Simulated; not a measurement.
**C₃H₁₀GaN: a spread of methods and bases**

Aim: run C₃H₁₀GaN under a spread of inputs, and see what each costs and gives.

The runs use an electronic-structure code, Gaussian basis; the settings change from run to run.

**1. The relaxed structure**

An earlier PBE0-D4 in a triple-zeta def2 set relaxation fixed the geometry.

SMILES `C[NH][Ga]([CH3])[CH3]`, 15 atoms, charge 0, spin multiplicity 1.

Atoms are counted from 1 here; the program's logs count them from 0.

Bond lengths: C1–N2 1.442 Å, C1–H6 1.098 Å, C1–H7 1.098 Å, C1–H8 1.093 Å, N2–Ga3 1.827 Å, N2–H9 1.008 Å, Ga3–C4 1.966 Å, Ga3–C5 1.969 Å, C4–H10 1.093 Å, C4–H11 1.093 Å, C4–H12 1.091 Å, C5–H13 1.093 Å, C5–H14 1.091 Å, C5–H15 1.093 Å. Angles: N2–C1–H6 112.7°, N2–C1–H7 112.7°, N2–C1–H8 109.9°, H6–C1–H7 107.4°, H6–C1–H8 107.0°, H7–C1–H8 106.9°, C1–N2–Ga3 127.8°, C1–N2–H9 112.9°, Ga3–N2–H9 119.3°, N2–Ga3–C4 116.6°, N2–Ga3–C5 116.1°, C4–Ga3–C5 127.2°, Ga3–C4–H10 110.6°, Ga3–C4–H11 110.6°, Ga3–C4–H12 111.8°, H10–C4–H11 107.1°, H10–C4–H12 108.3°, H11–C4–H12 108.3° and more.

As a file:

```
C    -1.2256    0.3806    1.9669
N    -0.2390   -0.4056    1.2689
Ga    0.3605   -0.1858   -0.4425
C     1.7237   -1.4573   -1.0686
C    -0.4342    1.3033   -1.4554
H    -2.0960   -0.2118    2.2788
H    -0.8216    0.8673    2.8646
H    -1.5978    1.1744    1.3144
H     0.1365   -1.1534    1.8306
H     2.6295   -0.9291   -1.3777
H     1.3612   -2.0116   -1.9382
H     1.9938   -2.1758   -0.2927
H    -0.2430    2.2556   -0.9543
H    -0.0297    1.3639   -2.4668
H    -1.5183    1.1852   -1.5281
```

**2. wPBEh/def2-SVPD**

This run has charge -1, multiplicity 2, high accuracy.

in.yaml

```yaml
crystal:
  periodic: [false, false, false]
  atoms:
    - {symbol: C, position_ang: [-1.225627, 0.380639, 1.966942]}
    - {symbol: N, position_ang: [-0.239030, -0.405592, 1.268882]}
    - {symbol: Ga, position_ang: [0.360504, -0.185797, -0.442483]}
    - {symbol: C, position_ang: [1.723735, -1.457251, -1.068557]}
    - {symbol: C, position_ang: [-0.434186, 1.303317, -1.455413]}
    - {symbol: H, position_ang: [-2.095985, -0.211803, 2.278850]}
    - {symbol: H, position_ang: [-0.821595, 0.867269, 2.864570]}
    - {symbol: H, position_ang: [-1.597783, 1.174389, 1.314407]}
    - {symbol: H, position_ang: [0.136502, -1.153391, 1.830595]}
    - {symbol: H, position_ang: [2.629465, -0.929138, -1.377686]}
    - {symbol: H, position_ang: [1.361206, -2.011604, -1.938164]}
    - {symbol: H, position_ang: [1.993792, -2.175836, -0.292687]}
    - {symbol: H, position_ang: [-0.243006, 2.255633, -0.954281]}
    - {symbol: H, position_ang: [-0.029700, 1.363934, -2.466834]}
    - {symbol: H, position_ang: [-1.518281, 1.185241, -1.528141]}
basis:
  gaussian: {orbitals: def2-SVPD}
total_charge: -1
magnetization: {spin_polarized: true, initial_magnetization: 1}
hamiltonian: {xc: {name: wPBEh}}
accuracy: high
```

Command:

```sh
dft run in.yaml --threads 2 --pin off --events-out ev --progress --plain --max-ram 32768MiB --backend cpu
```

The log of the run:

```text
Functional definition: wPBEh
  name "wPBEh"
  cite "Heyd, Scuseria & Ernzerhof, J. Chem. Phys. 118, 8207 (2003) doi:10.1063/1.1564060"
  cite "Krukau, Vydrov, Izmaylov & Scuseria, J. Chem. Phys. 125, 224106 (2006) doi:10.1063/1.2404663"
  cite "Heyd & Scuseria, J. Chem. Phys. 120, 7274 (2004) doi:10.1063/1.1668634"
  cite "Ernzerhof & Perdew, J. Chem. Phys. 109, 3313 (1998) doi:10.1063/1.476928"
  cite "Perdew, Burke & Ernzerhof, Phys. Rev. Lett. 77, 3865 (1996) doi:10.1103/PhysRevLett.77.3865"
  parent pbe
  parameter a = 0.25
  parameter omega = 0.11/bohr
  exchange = wpbe_x - a*pbe_x_sr(omega) + a*exact_x_sr(omega)
  correlation = pbe_c
4036 factors; integrals over basis functions are off by at most 5.4e-9 eV
176 factors; integrals over basis functions are off by at most 1.2e-9 eV
mean field evaluation 1: about -57109.8072 eV, gradient 4.6e1 eV
mean field evaluation 2: about -57100.0008 eV, gradient 6.5e1 eV
mean field evaluation 4: about -57119.6496 eV, gradient 3.9e0 eV
mean field evaluation 8: about -57119.8798 eV, gradient 2.3e-1 eV
mean field evaluation 16: about -57119.8802 eV, gradient 5.0e-4 eV
mean field evaluation 32: about -57118.7946 eV, gradient 6.3e0 eV
mean field -57119.88015389 eV, -2099.1168784103 hartree, gradient 4.9e-8 eV, S^2 0.750235; 3 other end points of the search recorded, 0 dependent functions left out
reference -57119.88015904 eV, -2099.1168785994 hartree; 34, 33 occupied and 164, 165 virtual orbitals, 4036 factors
Total energy: -57119.88015904 eV, -2099.1168785994 hartree
```

It took 41 s on 2 threads of AMD EPYC 7R13, shared host; peak memory 1.8 GiB.

⟨S²⟩ 0.750.

**3. PBEsol/pcseg-2**

This run has atoms shaken by 0.08 Å, high accuracy.

in.yaml

```yaml
crystal:
  periodic: [false, false, false]
  atoms:
    - {symbol: C, position_ang: [-1.142632, 0.404119, 2.009252]}
    - {symbol: N, position_ang: [-0.221577, -0.421565, 1.214532]}
    - {symbol: Ga, position_ang: [0.412109, -0.294929, -0.394243]}
    - {symbol: C, position_ang: [1.651996, -1.486699, -0.996965]}
    - {symbol: C, position_ang: [-0.439978, 1.354993, -1.385986]}
    - {symbol: H, position_ang: [-2.221096, -0.177571, 2.275757]}
    - {symbol: H, position_ang: [-0.835810, 0.819556, 2.839538]}
    - {symbol: H, position_ang: [-1.643513, 1.198074, 1.257299]}
    - {symbol: H, position_ang: [0.212254, -1.178387, 1.830462]}
    - {symbol: H, position_ang: [2.620159, -0.976946, -1.316478]}
    - {symbol: H, position_ang: [1.378331, -2.081889, -1.924482]}
    - {symbol: H, position_ang: [1.978847, -2.212458, -0.354549]}
    - {symbol: H, position_ang: [-0.234221, 2.266550, -1.075401]}
    - {symbol: H, position_ang: [-0.029306, 1.244039, -2.602776]}
    - {symbol: H, position_ang: [-1.478687, 1.231937, -1.620483]}
basis:
  gaussian: {orbitals: pcseg-2}
hamiltonian: {xc: {name: PBEsol}}
accuracy: high
```

Command:

```sh
dft run in.yaml --threads 2 --pin off --events-out ev --progress --plain --max-ram 32768MiB --backend cuda --devices 0, --max-vram 18GiB
```

The log of the run:

```text
Functional definition: PBEsol
  name "PBEsol"
  cite "Perdew et al., Phys. Rev. Lett. 100, 136406 (2008) doi:10.1103/PhysRevLett.100.136406"
  cite "Perdew, Burke & Ernzerhof, Phys. Rev. Lett. 77, 3865 (1996) doi:10.1103/PhysRevLett.77.3865"
  parent pbesol
  exchange = pbesol_x
  correlation = pbesol_c
5634 factors; integrals over basis functions are off by at most 8.8e-8 eV
mean field evaluation 1: about -57037.8269 eV, gradient 1.2e2 eV
mean field evaluation 2: about -56956.3560 eV, gradient 2.0e2 eV
mean field evaluation 4: about -57068.9247 eV, gradient 2.1e1 eV
mean field evaluation 8: about -57069.8528 eV, gradient 5.9e-1 eV
mean field evaluation 16: about -57069.8411 eV, gradient 2.9e-4 eV
mean field -57069.84107506 eV, -2097.2779761806 hartree, gradient 5.5e-8 eV, S^2 0.000000; 0 other end points of the search recorded, 0 dependent functions left out
reference -57069.84108102 eV, -2097.2779763999 hartree; 33, 33 occupied and 270, 270 virtual orbitals, 5634 factors
Total energy: -57069.84108102 eV, -2097.2779763999 hartree
```

Wall time 9.5 s (1 × H100 (card shared with other runs) with 2 threads of AMD EPYC 7R13, shared host); peak host memory 1.3 GiB.

**4. r2SCANh/def2-TZVP**

Set apart from the defaults: multiplicity 3, atoms shaken by 0.03 Å, D3(BJ) with three-body dispersion.

in.yaml

```yaml
crystal:
  periodic: [false, false, false]
  atoms:
    - {symbol: C, position_ang: [-1.276256, 0.330502, 1.981939]}
    - {symbol: N, position_ang: [-0.281954, -0.453222, 1.261420]}
    - {symbol: Ga, position_ang: [0.356219, -0.143778, -0.412184]}
    - {symbol: C, position_ang: [1.696509, -1.501994, -1.096832]}
    - {symbol: C, position_ang: [-0.400617, 1.302366, -1.467594]}
    - {symbol: H, position_ang: [-2.065880, -0.244661, 2.305364]}
    - {symbol: H, position_ang: [-0.831621, 0.815449, 2.869559]}
    - {symbol: H, position_ang: [-1.540250, 1.099433, 1.294634]}
    - {symbol: H, position_ang: [0.167519, -1.111935, 1.870443]}
    - {symbol: H, position_ang: [2.565581, -0.912806, -1.342765]}
    - {symbol: H, position_ang: [1.327395, -2.008131, -1.899011]}
    - {symbol: H, position_ang: [2.038451, -2.202155, -0.288192]}
    - {symbol: H, position_ang: [-0.187550, 2.258681, -0.907859]}
    - {symbol: H, position_ang: [-0.038847, 1.380472, -2.474315]}
    - {symbol: H, position_ang: [-1.529549, 1.205617, -1.529025]}
basis:
  gaussian: {orbitals: def2-TZVP}
magnetization: {spin_polarized: true, initial_magnetization: 2}
hamiltonian: {xc: {name: r2SCANh}, dispersion: d3bjatm}
output: {forces: true}
```

Command:

```sh
dft run in.yaml --threads 2 --pin off --events-out ev --progress --plain --max-ram 32768MiB --backend cpu
```

The log of the run (excerpt; [...] marks lines left out):

```text
Functional definition: r2SCANh
  name "r2SCANh"
  cite "Bursch, Neugebauer, Ehlert & Grimme, J. Chem. Phys. 156, 134105 (2022) doi:10.1063/5.0086040"
  cite "Furness, Kaplan, Ning, Perdew & Sun, J. Phys. Chem. Lett. 11, 8208 (2020) doi:10.1021/acs.jpclett.0c02405"
  cite "Furness, Kaplan, Ning, Perdew & Sun, J. Phys. Chem. Lett. 11, 9248 (2020) doi:10.1021/acs.jpclett.0c03077"
  parent r2scan
[...]
1526 factors; their error is unknown
[...]
mean field -57136.03167886 eV, -2099.7104360047 hartree, gradient 2.4e-5 eV, S^2 2.013429; 7 other end points of the search recorded, 0 dependent functions left out
[...]
reference -57136.03169524 eV, -2099.7104366069 hartree; 34, 32 occupied and 198, 200 virtual orbitals, 1526 factors
Total energy: -57136.11700776 eV, -2099.7135717841 hartree
Atom 0 at    -1.276256     0.330502     1.981939 Å, force     2.867417     0.960581    -1.107002 eV/Å
[...]
Atom 5 at    -2.065880    -0.244661     2.305364 Å, force    -1.968418    -1.429405     0.647639 eV/Å
Atom 6 at    -0.831621     0.815449     2.869559 Å, force     0.144837    -0.304022    -0.203706 eV/Å
Atom 7 at    -1.540250     1.099433     1.294634 Å, force    -0.798406     0.650792    -0.279214 eV/Å
Atom 8 at     0.167519    -1.111935     1.870443 Å, force     0.386472    -0.504806     0.245270 eV/Å
Atom 9 at     2.565581    -0.912806    -1.342765 Å, force     0.202802     0.157943    -0.309524 eV/Å
Atom 10 at     1.327395    -2.008131    -1.899011 Å, force    -0.786280    -1.597243    -2.269194 eV/Å
Atom 11 at     2.038451    -2.202155    -0.288192 Å, force    -0.441695     0.429385    -0.749196 eV/Å
Atom 12 at    -0.187550     2.258681    -0.907859 Å, force    -0.279231    -0.815528    -0.884371 eV/Å
Atom 13 at    -0.038847     1.380472    -2.474315 Å, force     0.399043    -0.105627    -0.374576 eV/Å
Atom 14 at    -1.529549     1.205617    -1.529025 Å, force     1.075917     0.262242    -0.064940 eV/Å
Dipole moment:    -0.692885    -0.163018     1.081906 e Å
```

It took 38 s on 2 threads of AMD EPYC 7R13, shared host; peak memory 1.1 GiB.

Largest force 4.987 eV/Å, dipole 6.22 D, ⟨S²⟩ 2.013.

**5. CAM-B3LYP/ANO-RCC-VTZP**

Set apart from the defaults: atoms shaken by 0.03 Å.

in.yaml

```yaml
crystal:
  periodic: [false, false, false]
  atoms:
    - {symbol: C, position_ang: [-1.175235, 0.389147, 1.960554]}
    - {symbol: N, position_ang: [-0.214462, -0.400275, 1.301988]}
    - {symbol: Ga, position_ang: [0.338181, -0.158449, -0.495811]}
    - {symbol: C, position_ang: [1.709572, -1.500217, -1.064001]}
    - {symbol: C, position_ang: [-0.409618, 1.255477, -1.500969]}
    - {symbol: H, position_ang: [-2.155902, -0.176733, 2.255780]}
    - {symbol: H, position_ang: [-0.827022, 0.882181, 2.861964]}
    - {symbol: H, position_ang: [-1.513529, 1.212109, 1.333393]}
    - {symbol: H, position_ang: [0.133742, -1.111419, 1.881900]}
    - {symbol: H, position_ang: [2.627128, -0.948174, -1.390703]}
    - {symbol: H, position_ang: [1.371652, -2.021055, -1.897070]}
    - {symbol: H, position_ang: [1.981944, -2.169704, -0.262628]}
    - {symbol: H, position_ang: [-0.265237, 2.249171, -0.934640]}
    - {symbol: H, position_ang: [-0.027650, 1.430421, -2.454284]}
    - {symbol: H, position_ang: [-1.531064, 1.162935, -1.527965]}
basis:
  gaussian: {orbitals: ANO-RCC-VTZP}
hamiltonian: {xc: {name: CAM-B3LYP}}
```

Command:

```sh
dft run in.yaml --threads 2 --pin off --events-out ev --progress --plain --max-ram 32768MiB --backend cuda --devices 0, --max-vram 18GiB
```

The log of the run (excerpt; [...] marks lines left out):

```text
Functional definition: CAM-B3LYP
  name "CAM-B3LYP"
  cite "Yanai, Tew & Handy, Chem. Phys. Lett. 393, 51 (2004) doi:10.1016/j.cplett.2004.06.011"
  cite "Iikura, Tsuneda, Yanai & Hirao, J. Chem. Phys. 115, 3540 (2001) doi:10.1063/1.1383587"
  cite "Becke, Phys. Rev. A 38, 3098 (1988) doi:10.1103/PhysRevA.38.3098"
  cite "Lee, Yang & Parr, Phys. Rev. B 37, 785 (1988) doi:10.1103/PhysRevB.37.785"
  cite "Vosko, Wilk & Nusair, Can. J. Phys. 58, 1200 (1980) doi:10.1139/p80-159"
[...]
  # Exact exchange under (alpha + beta erf(omega r))/r, Becke's under what is left of 1/r.
[...]
1965 factors; their error is unknown
602 factors; integrals over basis functions are off by at most 1.2e-5 eV
[...]
mean field -57665.57373182 eV, -2119.1707475147 hartree, gradient 6.0e-5 eV, S^2 0.000000; 0 other end points of the search recorded, 0 dependent functions left out
reference -57665.57391122 eV, -2119.1707541074 hartree; 33, 33 occupied and 270, 270 virtual orbitals, 1965 factors
Total energy: -57665.57391122 eV, -2119.1707541074 hartree
Relativity: scalar
```

Run time: 9.5 s. Hardware: 1 × H100 (card shared with other runs) with 2 threads of AMD EPYC 7R13, shared host; peak host memory 1 GiB.

**6. revPBE0/def2-mTZVPP**

Options: a point charge of 1.00 e beside it, the search for lower states set to off.

in.yaml

```yaml
crystal:
  periodic: [false, false, false]
  atoms:
    - {symbol: C, position_ang: [-1.225627, 0.380639, 1.966942]}
    - {symbol: N, position_ang: [-0.239030, -0.405592, 1.268882]}
    - {symbol: Ga, position_ang: [0.360504, -0.185797, -0.442483]}
    - {symbol: C, position_ang: [1.723735, -1.457251, -1.068557]}
    - {symbol: C, position_ang: [-0.434186, 1.303317, -1.455413]}
    - {symbol: H, position_ang: [-2.095985, -0.211803, 2.278850]}
    - {symbol: H, position_ang: [-0.821595, 0.867269, 2.864570]}
    - {symbol: H, position_ang: [-1.597783, 1.174389, 1.314407]}
    - {symbol: H, position_ang: [0.136502, -1.153391, 1.830595]}
    - {symbol: H, position_ang: [2.629465, -0.929138, -1.377686]}
    - {symbol: H, position_ang: [1.361206, -2.011604, -1.938164]}
    - {symbol: H, position_ang: [1.993792, -2.175836, -0.292687]}
    - {symbol: H, position_ang: [-0.243006, 2.255633, -0.954281]}
    - {symbol: H, position_ang: [-0.029700, 1.363934, -2.466834]}
    - {symbol: H, position_ang: [-1.518281, 1.185241, -1.528141]}
basis:
  gaussian: {orbitals: def2-mTZVPP, point_charges: [{charge: 1.00, position_ang: [6.817, -0.885, -0.890]}]}
hamiltonian: {xc: {name: revPBE0}}
scf: {lower_state_search: off}
output: {forces: true}
```

Command:

```sh
dft run in.yaml --threads 2 --pin off --events-out ev --progress --plain --max-ram 32768MiB --backend cpu
```

The log of the run (excerpt; [...] marks lines left out):

```text
Functional definition: revPBE0
  name "revPBE0"
  cite "Zhang & Yang, Phys. Rev. Lett. 80, 890 (1998) doi:10.1103/PhysRevLett.80.890"
  cite "Adamo & Barone, J. Chem. Phys. 110, 6158 (1999) doi:10.1063/1.478522"
  cite "Perdew, Burke & Ernzerhof, Phys. Rev. Lett. 77, 3865 (1996) doi:10.1103/PhysRevLett.77.3865"
[...]
1562 factors; integrals over basis functions are off by at most 1.3e-3 eV
[...]
mean field -57138.71065159 eV, -2099.8088864367 hartree, gradient 7.2e-6 eV, S^2 0.000000; 0 other end points of the search recorded, 0 dependent functions left out
[...]
reference -57138.71069300 eV, -2099.8088879587 hartree; 33, 33 occupied and 134, 134 virtual orbitals, 1562 factors
Total energy: -57138.71069300 eV, -2099.8088879587 hartree
Atom 0 at    -1.225627     0.380639     1.966942 Å, force    -0.230511     0.176652     0.152399 eV/Å
[...]
Atom 7 at    -1.597783     1.174389     1.314407 Å, force    -0.016420     0.010258     0.007091 eV/Å
Atom 8 at     0.136502    -1.153391     1.830595 Å, force    -0.037816    -0.044085     0.055758 eV/Å
Atom 9 at     2.629465    -0.929138    -1.377686 Å, force     0.074593     0.072945    -0.082099 eV/Å
Atom 10 at     1.361206    -2.011604    -1.938164 Å, force     0.010015    -0.022627    -0.019619 eV/Å
Atom 11 at     1.993792    -2.175836    -0.292687 Å, force    -0.012249    -0.075603     0.040594 eV/Å
Atom 12 at    -0.243006     2.255633    -0.954281 Å, force    -0.003413     0.038762     0.007912 eV/Å
Atom 13 at    -0.029700     1.363934    -2.466834 Å, force    -0.022329     0.037150    -0.062920 eV/Å
Atom 14 at    -1.518281     1.185241    -1.528141 Å, force    -0.017698    -0.011172    -0.009338 eV/Å
Dipole moment:    -0.232265     0.025936     0.096587 e Å
Checks for a lower state left out: stability, starts, cluster_reference, orbital_swaps, neighbouring_geometries, increment
```

It took 3.6 s on 2 threads of AMD EPYC 7R13, shared host.

Largest force 0.433 eV/Å, dipole 1.21 D.

**7. rPW86-PBE/def2-TZVPP**

Set apart from the defaults: charge +1, multiplicity 2, restricted open-shell orbitals, atoms shaken by 0.03 Å, rVV10 dispersion.

in.yaml

```yaml
crystal:
  periodic: [false, false, false]
  atoms:
    - {symbol: C, position_ang: [-1.229541, 0.438284, 1.980849]}
    - {symbol: N, position_ang: [-0.225225, -0.431617, 1.251647]}
    - {symbol: Ga, position_ang: [0.390271, -0.212383, -0.436413]}
    - {symbol: C, position_ang: [1.738386, -1.431129, -1.035438]}
    - {symbol: C, position_ang: [-0.483184, 1.330281, -1.385090]}
    - {symbol: H, position_ang: [-2.069211, -0.195824, 2.308910]}
    - {symbol: H, position_ang: [-0.760952, 0.855951, 2.853694]}
    - {symbol: H, position_ang: [-1.616225, 1.201911, 1.339311]}
    - {symbol: H, position_ang: [0.159176, -1.165392, 1.822986]}
    - {symbol: H, position_ang: [2.618676, -0.923238, -1.348473]}
    - {symbol: H, position_ang: [1.362106, -2.044862, -1.857272]}
    - {symbol: H, position_ang: [1.958621, -2.184652, -0.272943]}
    - {symbol: H, position_ang: [-0.175905, 2.234047, -0.980528]}
    - {symbol: H, position_ang: [0.037621, 1.397457, -2.495728]}
    - {symbol: H, position_ang: [-1.542508, 1.167840, -1.513045]}
basis:
  gaussian: {orbitals: def2-TZVPP}
total_charge: 1
magnetization: {spin_polarized: false, initial_magnetization: 1}
hamiltonian: {xc: {name: rPW86-PBE}, dispersion: rvv10}
```

Command:

```sh
dft run in.yaml --threads 2 --pin off --events-out ev --progress --plain --max-ram 32768MiB --backend cuda --devices 0, --max-vram 18GiB
```

The log of the run (excerpt; [...] marks lines left out):

```text
Functional definition: rPW86-PBE+rVV10
  name "rPW86-PBE+rVV10"
  cite "Murray, Lee & Langreth, J. Chem. Theory Comput. 5, 2754 (2009) doi:10.1021/ct900365q"
  cite "Perdew, Burke & Ernzerhof, Phys. Rev. Lett. 77, 3865 (1996) doi:10.1103/PhysRevLett.77.3865"
  cite "Vydrov & Van Voorhis, J. Chem. Phys. 133, 244103 (2010) doi:10.1063/1.3521275"
  cite "Sabatini, Gorni & de Gironcoli, Phys. Rev. B 87, 041108(R) (2013) doi:10.1103/PhysRevB.87.041108"
  parent "pbe"
[...]
1653 factors; their error is unknown
[...]
mean field -57161.96759675 eV, -2100.6635634074 hartree, gradient 7.3e-6 eV, S^2 0.750000; 10 other end points of the search recorded, 0 dependent functions left out
reference -57161.96772559 eV, -2100.6635681420 hartree; 33, 32 occupied and 279, 280 virtual orbitals, 1653 factors
Total energy: -57161.96772559 eV, -2100.6635681420 hartree
```

It took 11 s on 1 × H100 (card shared with other runs) with 2 threads of AMD EPYC 7R13, shared host; peak host memory 1 GiB.

**8. B97M-V/aug-cc-pVTZ**

This run has multiplicity 3, restricted open-shell orbitals, atoms shaken by 0.03 Å.

in.yaml

```yaml
crystal:
  periodic: [false, false, false]
  atoms:
    - {symbol: C, position_ang: [-1.248419, 0.401377, 1.920394]}
    - {symbol: N, position_ang: [-0.202423, -0.408721, 1.270044]}
    - {symbol: Ga, position_ang: [0.369936, -0.160338, -0.472902]}
    - {symbol: C, position_ang: [1.727310, -1.412504, -1.105851]}
    - {symbol: C, position_ang: [-0.399272, 1.274885, -1.482972]}
    - {symbol: H, position_ang: [-2.081640, -0.255643, 2.336347]}
    - {symbol: H, position_ang: [-0.839414, 0.873067, 2.874727]}
    - {symbol: H, position_ang: [-1.641056, 1.201489, 1.333295]}
    - {symbol: H, position_ang: [0.148061, -1.161725, 1.801790]}
    - {symbol: H, position_ang: [2.622851, -0.876874, -1.404198]}
    - {symbol: H, position_ang: [1.351419, -2.006139, -1.963497]}
    - {symbol: H, position_ang: [2.030659, -2.143469, -0.309571]}
    - {symbol: H, position_ang: [-0.258378, 2.227944, -0.927996]}
    - {symbol: H, position_ang: [-0.018464, 1.407872, -2.487187]}
    - {symbol: H, position_ang: [-1.545397, 1.208116, -1.532858]}
basis:
  gaussian: {orbitals: aug-cc-pVTZ}
magnetization: {spin_polarized: false, initial_magnetization: 2}
hamiltonian: {xc: {name: B97M-V}}
output: {forces: true}
```

The command is unchanged.

The log of the run (excerpt; [...] marks lines left out):

```text
Functional definition: B97M-V
  name "B97M-V"
  cite "Mardirossian & Head-Gordon, J. Chem. Phys. 142, 074111 (2015) doi:10.1063/1.4907719"
  cite "Becke, J. Chem. Phys. 107, 8554 (1997) doi:10.1063/1.475007"
  cite "Vydrov & Van Voorhis, J. Chem. Phys. 133, 244103 (2010) doi:10.1063/1.3521275"
  # Of w^i u^j: cxij and so on, Table III.
[...]
  gx(w, u) = cx00 + cx01*u + cx02*u^2 + (cx10 + cx11*u)*w
  gss(w, u) = css00 + css02*u^2 + css10*w + (css32*w^3 + css42*w^4)*u^2
  gos(w, u) = cos00 + cos01*u + cos03*u^3 + cos10*w + cos32*w^3*u^2
[...]
      + integral(e_c_pw_mod_opposite_spin*gos(b97_w_opposite, b97_u_opposite)) + vv10(b, c)
1873 factors; their error is unknown
[...]
mean field -57130.59973956 eV, -2099.5108159173 hartree, gradient 2.2e-5 eV, S^2 2.000000; 10 other end points of the search recorded, 0 dependent functions left out
[...]
Atom 5 at    -2.081640    -0.255643     2.336347 Å, force     1.030655     0.468556    -0.671023 eV/Å
Atom 6 at    -0.839414     0.873067     2.874727 Å, force    -0.049598    -0.683152    -0.963842 eV/Å
Atom 7 at    -1.641056     1.201489     1.333295 Å, force     0.033200     0.051879    -0.725887 eV/Å
Atom 8 at     0.148061    -1.161725     1.801790 Å, force     0.442670    -1.401189     1.473558 eV/Å
Atom 9 at     2.622851    -0.876874    -1.404198 Å, force     0.042914     0.091431    -0.150027 eV/Å
Atom 10 at     1.351419    -2.006139    -1.963497 Å, force     0.223721     0.404119     0.380287 eV/Å
Atom 11 at     2.030659    -2.143469    -0.309571 Å, force    -0.288687     0.675012    -0.750816 eV/Å
Atom 12 at    -0.258378     2.227944    -0.927996 Å, force     0.117874    -0.495849    -0.330186 eV/Å
Atom 13 at    -0.018464     1.407872    -2.487187 Å, force     0.105869    -0.110126    -0.139188 eV/Å
Atom 14 at    -1.545397     1.208116    -1.532858 Å, force     1.527500    -0.122870    -0.054186 eV/Å
Dipole moment:    -0.243752     0.179725     0.063260 e Å
```

It took 29 s on 1 × H100 (card shared with other runs) with 2 threads of AMD EPYC 7R13, shared host; peak host memory 1.3 GiB.

Largest force 4.033 eV/Å, dipole 1.49 D.

(Continued in part 2 of 2.)
